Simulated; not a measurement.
# C3H2F6: a spread of methods and bases

Aim: run C3H2F6 under a spread of inputs, and see what each costs and gives.

The runs use an electronic-structure code, Gaussian basis; the settings change from run to run.

### Step 1. The geometry

The geometry comes from an earlier relaxation with PBE0-D4 in a triple-zeta def2 set; it is a stationary point, not always the lowest conformer.

SMILES `FCC(F)(F)C(F)(F)F`, 11 atoms, charge 0, spin multiplicity 1.

Atoms are counted from 1 here; the program's logs count them from 0.

Bond lengths: F1–C2 1.365 Å, C2–C3 1.517 Å, C2–H10 1.092 Å, C2–H11 1.092 Å, C3–F4 1.346 Å, C3–F5 1.346 Å, C3–C6 1.544 Å, C6–F7 1.322 Å, C6–F8 1.333 Å, C6–F9 1.332 Å. Angles: F1–C2–C3 108.9°, F1–C2–H10 109.4°, F1–C2–H11 109.4°, C3–C2–H10 109.4°, C3–C2–H11 109.4°, H10–C2–H11 110.2°, C2–C3–F4 110.5°, C2–C3–F5 110.5°, C2–C3–C6 112.4°, F4–C3–F5 108.0°, F4–C3–C6 107.6°, F5–C3–C6 107.6°, C3–C6–F7 110.9°, C3–C6–F8 110.1°, C3–C6–F9 110.1°, F7–C6–F8 108.8°, F7–C6–F9 108.8°, F8–C6–F9 108.3°.

### Step 2. wB97/cc-pVTZ

in.yaml reads:

```yaml
crystal:
  periodic: [false, false, false]
  atoms:
    - {symbol: F, position_ang: [-1.802975, 0.031829, -1.619712]}
    - {symbol: C, position_ang: [-0.554260, 0.293961, -1.135319]}
    - {symbol: C, position_ang: [-0.437123, -0.289055, 0.259983]}
    - {symbol: F, position_ang: [-0.643768, -1.618567, 0.233465]}
    - {symbol: F, position_ang: [-1.355321, 0.258577, 1.077398]}
    - {symbol: C, position_ang: [0.952991, -0.043909, 0.886376]}
    - {symbol: F, position_ang: [1.017390, -0.555395, 2.103967]}
    - {symbol: F, position_ang: [1.198138, 1.264140, 0.957266]}
    - {symbol: F, position_ang: [1.898675, -0.605886, 0.134473]}
    - {symbol: H, position_ang: [0.192355, -0.167358, -1.785938]}
    - {symbol: H, position_ang: [-0.400701, 1.374661, -1.091456]}
basis:
  gaussian: {orbitals: cc-pVTZ}
hamiltonian: {xc: {name: wB97}}
output: {forces: true}
```

Launch:

```bash
$ dft run in.yaml --threads 2 --pin off --events-out ev --progress --plain --max-ram 32768MiB --backend cuda --devices 0, --max-vram 18GiB
```

What it wrote:

```text
Functional definition: wB97
  name "wB97"
  cite "Chai & Head-Gordon, J. Chem. Phys. 128, 084106 (2008) doi:10.1063/1.2834918"
  cite "Becke, J. Chem. Phys. 107, 8554 (1997) doi:10.1063/1.475007"
  parameter omega = 0.4/bohr
  parameter cx1 = 1.13116
  parameter cx2 = -2.74915
  parameter cx3 = 12.0900
  parameter cx4 = -5.71642
  parameter css1 = -2.55352
  parameter css2 = 11.8926
  parameter css3 = -26.9452
  parameter css4 = 17.0927
  parameter cos1 = 3.99051
  parameter cos2 = -17.0066
  parameter cos3 = 1.07292
  parameter cos4 = 8.88211
  # The coefficients of nought are those of the uniform gas.
  exchange = spin_sum(e_x_unif_sr(omega)*poly(b97_u_x, 1, cx1, cx2, cx3, cx4)) + exact_x_lr(omega)
  correlation = spin_sum(e_c_pw_same_spin*poly(b97_u_same, 1, css1, css2, css3, css4))
      + integral(e_c_pw_opposite_spin*poly(b97_u_opposite, 1, cos1, cos2, cos3, cos4))
1488 factors; their error is unknown
406 factors; integrals over basis functions are off by at most 1.5e-5 eV
mean field evaluation 1: about -19444.3123 eV, gradient 6.0e1 eV
mean field evaluation 2: about -19444.2931 eV, gradient 6.6e1 eV
mean field evaluation 4: about -19449.5098 eV, gradient 1.6e0 eV
mean field evaluation 8: about -19449.5224 eV, gradient 3.8e-2 eV
mean field evaluation 16: about -19449.4397 eV, gradient 3.7e-4 eV
mean field -19449.43967324 eV, -714.7537246879 hartree, gradient 3.5e-5 eV, S^2 0.000000; 0 other end points of the search recorded, 0 dependent functions left out
the calculation of the forces begins
reference -19449.43966675 eV, -714.7537244493 hartree; 37, 37 occupied and 261, 261 virtual orbitals, 1488 factors
Total energy: -19449.43966675 eV, -714.7537244493 hartree
Atom 0 at    -1.802975     0.031829    -1.619712 Å, force    -0.363255    -0.086924    -0.116618 eV/Å
Atom 1 at    -0.554260     0.293961    -1.135319 Å, force     0.346584     0.136305    -0.008241 eV/Å
Atom 2 at    -0.437123    -0.289055     0.259983 Å, force     0.270767     0.164844    -0.139520 eV/Å
Atom 3 at    -0.643768    -1.618567     0.233465 Å, force    -0.051628    -0.400057    -0.020211 eV/Å
Atom 4 at    -1.355321     0.258577     1.077398 Å, force    -0.271110     0.180760     0.238961 eV/Å
Atom 5 at     0.952991    -0.043909     0.886376 Å, force    -0.347481    -0.065725    -0.142899 eV/Å
Atom 6 at     1.017390    -0.555395     2.103967 Å, force     0.008729    -0.184534     0.422855 eV/Å
Atom 7 at     1.198138     1.264140     0.957266 Å, force     0.068463     0.454858     0.011027 eV/Å
Atom 8 at     1.898675    -0.605886     0.134473 Å, force     0.313709    -0.194290    -0.277037 eV/Å
Atom 9 at     0.192355    -0.167358    -1.785938 Å, force     0.015484    -0.010600     0.012553 eV/Å
Atom 10 at    -0.400701     1.374661    -1.091456 Å, force     0.009739     0.005362     0.019130 eV/Å
Dipole moment:     0.252406     0.199958    -0.228702 e Å
```

Wall time 9 s (1 × H100 (card shared with other runs) with 2 threads of AMD EPYC 7R13, shared host); peak host memory 0.92 GiB.

Largest force 0.461 eV/Å, dipole 1.90 D.

### Step 3. wB97X/cc-pVDZ

Options: charge -1, multiplicity 2, a grid of angular degree 23, high accuracy.

in.yaml: that of step 2 with these lines changed.

```diff
@@ -15,4 +15,7 @@
 basis:
-  gaussian: {orbitals: cc-pVTZ}
-hamiltonian: {xc: {name: wB97}}
+  gaussian: {orbitals: cc-pVDZ, final_grid: {core_spheres: 8, valence_spheres: 7, degree: 23}}
+total_charge: -1
+magnetization: {spin_polarized: true, initial_magnetization: 1}
+hamiltonian: {xc: {name: wB97X}}
+accuracy: high
 output: {forces: true}
```

Launch:

```bash
$ dft run in.yaml --threads 2 --pin off --events-out ev --progress --plain --max-ram 32768MiB --backend cpu
```

What it wrote:

```text
Functional definition: wB97X
  name "wB97X"
  cite "Chai & Head-Gordon, J. Chem. Phys. 128, 084106 (2008) doi:10.1063/1.2834918"
  cite "Becke, J. Chem. Phys. 107, 8554 (1997) doi:10.1063/1.475007"
  parameter omega = 0.3/bohr
  parameter cx = 0.157706
  parameter cx1 = 0.726479
  parameter cx2 = 1.04760
  parameter cx3 = -5.70635
  parameter cx4 = 13.2794
  parameter css1 = -4.33879
  parameter css2 = 18.2308
  parameter css3 = -31.7430
  parameter css4 = 17.2901
  parameter cos1 = 2.37031
  parameter cos2 = -11.3995
  parameter cos3 = 6.58405
  parameter cos4 = -3.78132
  # The coefficients of nought are those of the uniform gas.
  exchange = spin_sum(e_x_unif_sr(omega)*poly(b97_u_x, 1 - cx, cx1, cx2, cx3, cx4)) + cx*exact_x_sr(omega)
      + exact_x_lr(omega)
  correlation = spin_sum(e_c_pw_same_spin*poly(b97_u_same, 1, css1, css2, css3, css4))
      + integral(e_c_pw_opposite_spin*poly(b97_u_opposite, 1, cos1, cos2, cos3, cos4))
3145 factors; integrals over basis functions are off by at most 3.5e-9 eV
404 factors; integrals over basis functions are off by at most 2.6e-9 eV
mean field evaluation 1: about -19432.2707 eV, gradient 3.5e1 eV
mean field evaluation 2: about -19433.2784 eV, gradient 3.5e1 eV
mean field evaluation 4: about -19437.1052 eV, gradient 1.4e0 eV
mean field evaluation 8: about -19437.4008 eV, gradient 1.2e-1 eV
mean field evaluation 16: about -19437.4015 eV, gradient 1.3e-2 eV
mean field evaluation 32: about -19437.4015 eV, gradient 5.6e-6 eV
mean field -19437.40149812 eV, -714.3113299120 hartree, gradient 6.7e-8 eV, S^2 0.751160; 4 other end points of the search recorded, 0 dependent functions left out
the calculation of the forces begins
reference -19437.40149682 eV, -714.3113298643 hartree; 38, 37 occupied and 98, 99 virtual orbitals, 3145 factors
Total energy: -19437.40149682 eV, -714.3113298643 hartree
Atom 0 at    -1.802975     0.031829    -1.619712 Å, force    -3.621293    -0.217784    -2.608123 eV/Å
Atom 1 at    -0.554260     0.293961    -1.135319 Å, force     3.703175    -0.756673     4.836308 eV/Å
Atom 2 at    -0.437123    -0.289055     0.259983 Å, force     1.664634     2.446981    -3.997812 eV/Å
Atom 3 at    -0.643768    -1.618567     0.233465 Å, force     0.258249    -2.855713     0.312137 eV/Å
Atom 4 at    -1.355321     0.258577     1.077398 Å, force    -1.302828     1.318820     2.170316 eV/Å
Atom 5 at     0.952991    -0.043909     0.886376 Å, force    -3.394553    -0.198741    -2.476732 eV/Å
Atom 6 at     1.017390    -0.555395     2.103967 Å, force     1.293554    -0.690036     2.689749 eV/Å
Atom 7 at     1.198138     1.264140     0.957266 Å, force     0.505037     1.011519     0.505822 eV/Å
Atom 8 at     1.898675    -0.605886     0.134473 Å, force     1.083099    -0.540239    -0.196477 eV/Å
Atom 9 at     0.192355    -0.167358    -1.785938 Å, force     0.357364    -0.937466    -1.147419 eV/Å
Atom 10 at    -0.400701     1.374661    -1.091456 Å, force    -0.546438     1.419331    -0.087770 eV/Å
Dipole moment:     0.602059    -0.116371     0.768532 e Å
```

It took 19 s on 2 threads of AMD EPYC 7R13, shared host; peak memory 1.1 GiB.

Largest force 6.138 eV/Å, ⟨S²⟩ 0.751.

### Step 4. LC-wPBE/cc-pVDZ

Set apart from the defaults: a point charge of 0.50 e beside it.

in.yaml: that of step 3 with these lines changed.

```diff
@@ -15,7 +15,4 @@
 basis:
-  gaussian: {orbitals: cc-pVDZ, final_grid: {core_spheres: 8, valence_spheres: 7, degree: 23}}
-total_charge: -1
-magnetization: {spin_polarized: true, initial_magnetization: 1}
-hamiltonian: {xc: {name: wB97X}}
-accuracy: high
+  gaussian: {orbitals: cc-pVDZ, point_charges: [{charge: 0.50, position_ang: [6.517, -0.460, 0.636]}]}
+hamiltonian: {xc: {name: LC-wPBE}}
 output: {forces: true}
```

The command is unchanged.

What it wrote:

```text
Functional definition: LC-wPBE
  name "LC-wPBE"
  cite "Vydrov & Scuseria, J. Chem. Phys. 125, 234109 (2006) doi:10.1063/1.2409292"
  cite "Heyd & Scuseria, J. Chem. Phys. 120, 7274 (2004) doi:10.1063/1.1668634"
  cite "Ernzerhof & Perdew, J. Chem. Phys. 109, 3313 (1998) doi:10.1063/1.476928"
  cite "Perdew, Burke & Ernzerhof, Phys. Rev. Lett. 77, 3865 (1996) doi:10.1103/PhysRevLett.77.3865"
  parent pbe
  parameter omega = 0.4/bohr
  exchange = pbe_x_sr(omega) + exact_x_lr(omega)
  correlation = pbe_c
1472 factors; their error is unknown
370 factors; integrals over basis functions are off by at most 1.2e-5 eV
mean field evaluation 1: about -19429.6696 eV, gradient 5.6e1 eV
mean field evaluation 2: about -19429.6839 eV, gradient 6.0e1 eV
mean field evaluation 4: about -19434.7287 eV, gradient 1.3e0 eV
mean field evaluation 8: about -19434.7341 eV, gradient 2.7e-2 eV
mean field evaluation 16: about -19434.6472 eV, gradient 9.2e-5 eV
mean field -19434.64719416 eV, -714.2101111082 hartree, gradient 2.5e-5 eV, S^2 0.000000; 0 other end points of the search recorded, 0 dependent functions left out
the calculation of the forces begins
reference -19434.64719416 eV, -714.2101111083 hartree; 37, 37 occupied and 99, 99 virtual orbitals, 1472 factors
Total energy: -19434.64719416 eV, -714.2101111083 hartree
Atom 0 at    -1.802975     0.031829    -1.619712 Å, force    -0.077542    -0.048879     0.024808 eV/Å
Atom 1 at    -0.554260     0.293961    -1.135319 Å, force    -0.174925    -0.125177     0.165773 eV/Å
Atom 2 at    -0.437123    -0.289055     0.259983 Å, force     0.257783     0.185096    -0.101088 eV/Å
Atom 3 at    -0.643768    -1.618567     0.233465 Å, force     0.035003    -0.192846    -0.019281 eV/Å
Atom 4 at    -1.355321     0.258577     1.077398 Å, force    -0.050562     0.097989     0.092488 eV/Å
Atom 5 at     0.952991    -0.043909     0.886376 Å, force    -0.785222    -0.013665    -0.088900 eV/Å
Atom 6 at     1.017390    -0.555395     2.103967 Å, force     0.061288    -0.113582     0.230865 eV/Å
Atom 7 at     1.198138     1.264140     0.957266 Å, force     0.096282     0.249088    -0.015157 eV/Å
Atom 8 at     1.898675    -0.605886     0.134473 Å, force     0.355327    -0.164388    -0.241153 eV/Å
Atom 9 at     0.192355    -0.167358    -1.785938 Å, force     0.203068    -0.096468    -0.101516 eV/Å
Atom 10 at    -0.400701     1.374661    -1.091456 Å, force     0.081823     0.227104     0.047897 eV/Å
Dipole moment:     0.195057     0.198536    -0.218553 e Å
```

It took 2.9 s on 2 threads of AMD EPYC 7R13, shared host; peak memory 0.28 GiB.

Largest force 0.790 eV/Å, dipole 1.70 D.

### Step 5. SVWN5/6-31G*

Set apart from the defaults: atoms shaken by 0.08 Å, high accuracy, the search for lower states set to light.

in.yaml reads:

```yaml
crystal:
  periodic: [false, false, false]
  atoms:
    - {symbol: F, position_ang: [-1.821183, -0.009549, -1.629868]}
    - {symbol: C, position_ang: [-0.508152, 0.315401, -1.369644]}
    - {symbol: C, position_ang: [-0.404714, -0.353817, 0.203213]}
    - {symbol: F, position_ang: [-0.613069, -1.605987, 0.254476]}
    - {symbol: F, position_ang: [-1.380829, 0.163121, 1.048438]}
    - {symbol: C, position_ang: [1.033901, -0.120703, 0.866296]}
    - {symbol: F, position_ang: [1.010346, -0.338316, 2.107201]}
    - {symbol: F, position_ang: [1.207607, 1.353165, 0.976833]}
    - {symbol: F, position_ang: [2.010228, -0.623700, 0.110608]}
    - {symbol: H, position_ang: [0.223516, -0.195058, -1.939293]}
    - {symbol: H, position_ang: [-0.447284, 1.326926, -1.128792]}
basis:
  gaussian: {orbitals: "6-31G*"}
hamiltonian: {xc: {name: SVWN5}}
accuracy: high
scf: {lower_state_search: light}
```

The command is unchanged.

What it wrote:

```text
Functional definition: SVWN5
  name "SVWN5"
  cite "Dirac, Proc. Camb. Phil. Soc. 26, 376 (1930) doi:10.1017/S0305004100016108"
  cite "Slater, Phys. Rev. 81, 385 (1951) doi:10.1103/PhysRev.81.385"
  cite "Vosko, Wilk & Nusair, Can. J. Phys. 58, 1200 (1980) doi:10.1139/p80-159"
  exchange = slater_x
  correlation = vwn5_c
3145 factors; integrals over basis functions are off by at most 7.1e-9 eV
mean field evaluation 1: about -19307.6054 eV, gradient 4.9e1 eV
mean field evaluation 2: about -19299.9554 eV, gradient 8.5e1 eV
mean field evaluation 4: about -19311.4684 eV, gradient 4.7e0 eV
mean field evaluation 8: about -19311.4937 eV, gradient 4.7e-1 eV
mean field evaluation 16: about -19311.4941 eV, gradient 2.0e-4 eV
mean field -19311.49407239 eV, -709.6843173596 hartree, gradient 1.1e-8 eV, S^2 0.000000; 0 other end points of the search recorded, 0 dependent functions left out
reference -19311.49407402 eV, -709.6843174194 hartree; 37, 37 occupied and 102, 102 virtual orbitals, 3145 factors
Total energy: -19311.49407402 eV, -709.6843174194 hartree
```

Run time: 4.3 s. Hardware: 2 threads of AMD EPYC 7R13, shared host; peak memory 0.54 GiB.

### Step 6. wB97M-V/STO-3G

This run has multiplicity 3.

in.yaml reads:

```yaml
crystal:
  periodic: [false, false, false]
  atoms:
    - {symbol: F, position_ang: [-1.802975, 0.031829, -1.619712]}
    - {symbol: C, position_ang: [-0.554260, 0.293961, -1.135319]}
    - {symbol: C, position_ang: [-0.437123, -0.289055, 0.259983]}
    - {symbol: F, position_ang: [-0.643768, -1.618567, 0.233465]}
    - {symbol: F, position_ang: [-1.355321, 0.258577, 1.077398]}
    - {symbol: C, position_ang: [0.952991, -0.043909, 0.886376]}
    - {symbol: F, position_ang: [1.017390, -0.555395, 2.103967]}
    - {symbol: F, position_ang: [1.198138, 1.264140, 0.957266]}
    - {symbol: F, position_ang: [1.898675, -0.605886, 0.134473]}
    - {symbol: H, position_ang: [0.192355, -0.167358, -1.785938]}
    - {symbol: H, position_ang: [-0.400701, 1.374661, -1.091456]}
basis:
  gaussian: {orbitals: STO-3G}
magnetization: {spin_polarized: true, initial_magnetization: 2}
hamiltonian: {xc: {name: wB97M-V}}
output: {forces: true}
```

The command is unchanged.

What it wrote:

```text
Functional definition: wB97M-V
  name "wB97M-V"
  cite "Mardirossian & Head-Gordon, J. Chem. Phys. 144, 214110 (2016) doi:10.1063/1.4952647"
  cite "Becke, J. Chem. Phys. 107, 8554 (1997) doi:10.1063/1.475007"
  cite "Vydrov & Van Voorhis, J. Chem. Phys. 133, 244103 (2010) doi:10.1063/1.3521275"
  # Of w^i u^j: cxij and so on, Table III.
  parameter omega = 0.3/bohr
  parameter cx = 0.15
  parameter cx01 = 1.007
  parameter cx10 = 0.259
  parameter css00 = 0.443
  parameter css04 = -1.437
  parameter css10 = -4.535
  parameter css20 = -3.390
  parameter css43 = 4.278
  parameter cos00 = 1.000
  parameter cos10 = 1.358
  parameter cos20 = 2.924
  parameter cos21 = -8.812
  parameter cos60 = -1.390
  parameter cos61 = 9.142
  parameter b = 6.0
  parameter c = 0.01
  gx(w, u) = 1 - cx + cx01*u + cx10*w
  gss(w, u) = css00 + css04*u^4 + css10*w + css20*w^2 + css43*w^4*u^3
  gos(w, u) = cos00 + cos10*w + (cos20 + cos21*u)*w^2 + (cos60 + cos61*u)*w^6
  exchange = spin_sum(e_x_unif_sr(omega)*gx(b97_w, b97_u_x)) + cx*exact_x_sr(omega) + exact_x_lr(omega)
  correlation = spin_sum(e_c_pw_mod_same_spin*gss(b97_w, b97_u_same))
      + integral(e_c_pw_mod_opposite_spin*gos(b97_w_opposite, b97_u_opposite)) + vv10(b, c)
703 factors; integrals over basis functions are off by at most 3.8e-5 eV
174 factors; integrals over basis functions are off by at most 8.6e-7 eV
mean field evaluation 1: about -19150.0785 eV, gradient 3.7e1 eV
mean field evaluation 2: about -19147.9787 eV, gradient 4.4e1 eV
mean field evaluation 4: about -19159.1713 eV, gradient 3.0e0 eV
mean field evaluation 8: about -19159.2953 eV, gradient 2.2e-1 eV
mean field evaluation 16: about -19159.3162 eV, gradient 5.5e-2 eV
mean field evaluation 32: about -19159.3168 eV, gradient 1.9e-4 eV
mean field -19159.31684101 eV, -704.0919072556 hartree, gradient 2.6e-6 eV, S^2 2.003816; 6 other end points of the search recorded, 0 dependent functions left out
the calculation of the forces begins
reference -19159.31685727 eV, -704.0919078533 hartree; 38, 36 occupied and 9, 11 virtual orbitals, 703 factors
Total energy: -19159.31685727 eV, -704.0919078533 hartree
Atom 0 at    -1.802975     0.031829    -1.619712 Å, force   -12.564798    -2.122009    -6.011979 eV/Å
Atom 1 at    -0.554260     0.293961    -1.135319 Å, force    12.022887     2.132262     5.516870 eV/Å
Atom 2 at    -0.437123    -0.289055     0.259983 Å, force    -1.525299     1.875979    -5.253761 eV/Å
Atom 3 at    -0.643768    -1.618567     0.233465 Å, force     0.618084    -4.982145    -0.433417 eV/Å
Atom 4 at    -1.355321     0.258577     1.077398 Å, force    -2.386853     3.028113     3.123921 eV/Å
Atom 5 at     0.952991    -0.043909     0.886376 Å, force     0.582304     0.007543     0.387892 eV/Å
Atom 6 at     1.017390    -0.555395     2.103967 Å, force     0.847460    -2.033118     5.369036 eV/Å
Atom 7 at     1.198138     1.264140     0.957266 Å, force     0.337136     3.978372     0.149807 eV/Å
Atom 8 at     1.898675    -0.605886     0.134473 Å, force     2.550933    -1.888043    -2.446234 eV/Å
Atom 9 at     0.192355    -0.167358    -1.785938 Å, force     0.060828    -0.777156    -0.548106 eV/Å
Atom 10 at    -0.400701     1.374661    -1.091456 Å, force    -0.542683     0.780203     0.145971 eV/Å
Dipole moment:    -0.011424     0.056191    -0.133895 e Å
```

Wall time 20 s (2 threads of AMD EPYC 7R13, shared host); peak memory 0.44 GiB.

Largest force 14.090 eV/Å, dipole 0.70 D, ⟨S²⟩ 2.004.

### Step 7. BHLYP/pcseg-2

Set apart from the defaults: the search for lower states set to off.

in.yaml: that of step 6 with these lines changed.

```diff
@@ -15,5 +15,5 @@
 basis:
-  gaussian: {orbitals: STO-3G}
-magnetization: {spin_polarized: true, initial_magnetization: 2}
-hamiltonian: {xc: {name: wB97M-V}}
+  gaussian: {orbitals: pcseg-2}
+hamiltonian: {xc: {name: BHLYP}}
+scf: {lower_state_search: off}
 output: {forces: true}
```

Launch:

```bash
$ dft run in.yaml --threads 2 --pin off --events-out ev --progress --plain --max-ram 32768MiB --backend cuda --devices 0, --max-vram 18GiB
```

What it wrote:

```text
Functional definition: BHLYP
  name "BHLYP"
  cite "Becke, J. Chem. Phys. 98, 1372 (1993) doi:10.1063/1.464304"
  cite "Becke, Phys. Rev. A 38, 3098 (1988) doi:10.1103/PhysRevA.38.3098"
  cite "Lee, Yang & Parr, Phys. Rev. B 37, 785 (1988) doi:10.1103/PhysRevB.37.785"
  parameter a = 0.5
  exchange = (1 - a)*b88_x + a*exact_x
  correlation = lyp_c
these checks for a lower state are left out or cut short: stability, starts, cluster_reference, orbital_swaps, neighbouring_geometries, increment
1622 factors; their error is unknown
mean field evaluation 1: about -19440.8047 eV, gradient 5.3e1 eV
mean field evaluation 2: about -19440.7755 eV, gradient 5.6e1 eV
mean field evaluation 4: about -19444.8156 eV, gradient 1.8e0 eV
mean field evaluation 8: about -19444.8204 eV, gradient 2.1e-2 eV
mean field evaluation 16: about -19444.9285 eV, gradient 1.6e-3 eV
mean field -19444.92853549 eV, -714.5879434333 hartree, gradient 5.1e-6 eV, S^2 0.000000; 0 other end points of the search recorded, 0 dependent functions left out
the calculation of the forces begins
reference -19444.92869965 eV, -714.5879494662 hartree; 37, 37 occupied and 261, 261 virtual orbitals, 1622 factors
Total energy: -19444.92869965 eV, -714.5879494662 hartree
Atom 0 at    -1.802975     0.031829    -1.619712 Å, force     0.328792     0.063332     0.140816 eV/Å
Atom 1 at    -0.554260     0.293961    -1.135319 Å, force     0.086467     0.107086    -0.165269 eV/Å
Atom 2 at    -0.437123    -0.289055     0.259983 Å, force    -0.183906    -0.138541     0.150776 eV/Å
Atom 3 at    -0.643768    -1.618567     0.233465 Å, force     0.072671     0.494597     0.042407 eV/Å
Atom 4 at    -1.355321     0.258577     1.077398 Å, force     0.346263    -0.225776    -0.283590 eV/Å
Atom 5 at     0.952991    -0.043909     0.886376 Å, force     0.217558     0.016047     0.151183 eV/Å
Atom 6 at     1.017390    -0.555395     2.103967 Å, force     0.001301     0.237662    -0.543243 eV/Å
Atom 7 at     1.198138     1.264140     0.957266 Å, force    -0.085883    -0.583506    -0.026302 eV/Å
Atom 8 at     1.898675    -0.605886     0.134473 Å, force    -0.401062     0.262254     0.343346 eV/Å
Atom 9 at     0.192355    -0.167358    -1.785938 Å, force    -0.294945     0.152746     0.216445 eV/Å
Atom 10 at    -0.400701     1.374661    -1.091456 Å, force    -0.087255    -0.385900    -0.026571 eV/Å
Dipole moment:     0.277831     0.225388    -0.263438 e Å
Checks for a lower state left out: stability, starts, cluster_reference, orbital_swaps, neighbouring_geometries, increment
```

It took 12 s on 1 × H100 (card shared with other runs) with 2 threads of AMD EPYC 7R13, shared host; peak host memory 0.91 GiB.

Largest force 0.593 eV/Å, dipole 2.13 D.

(Continued in part 2 of 2.)
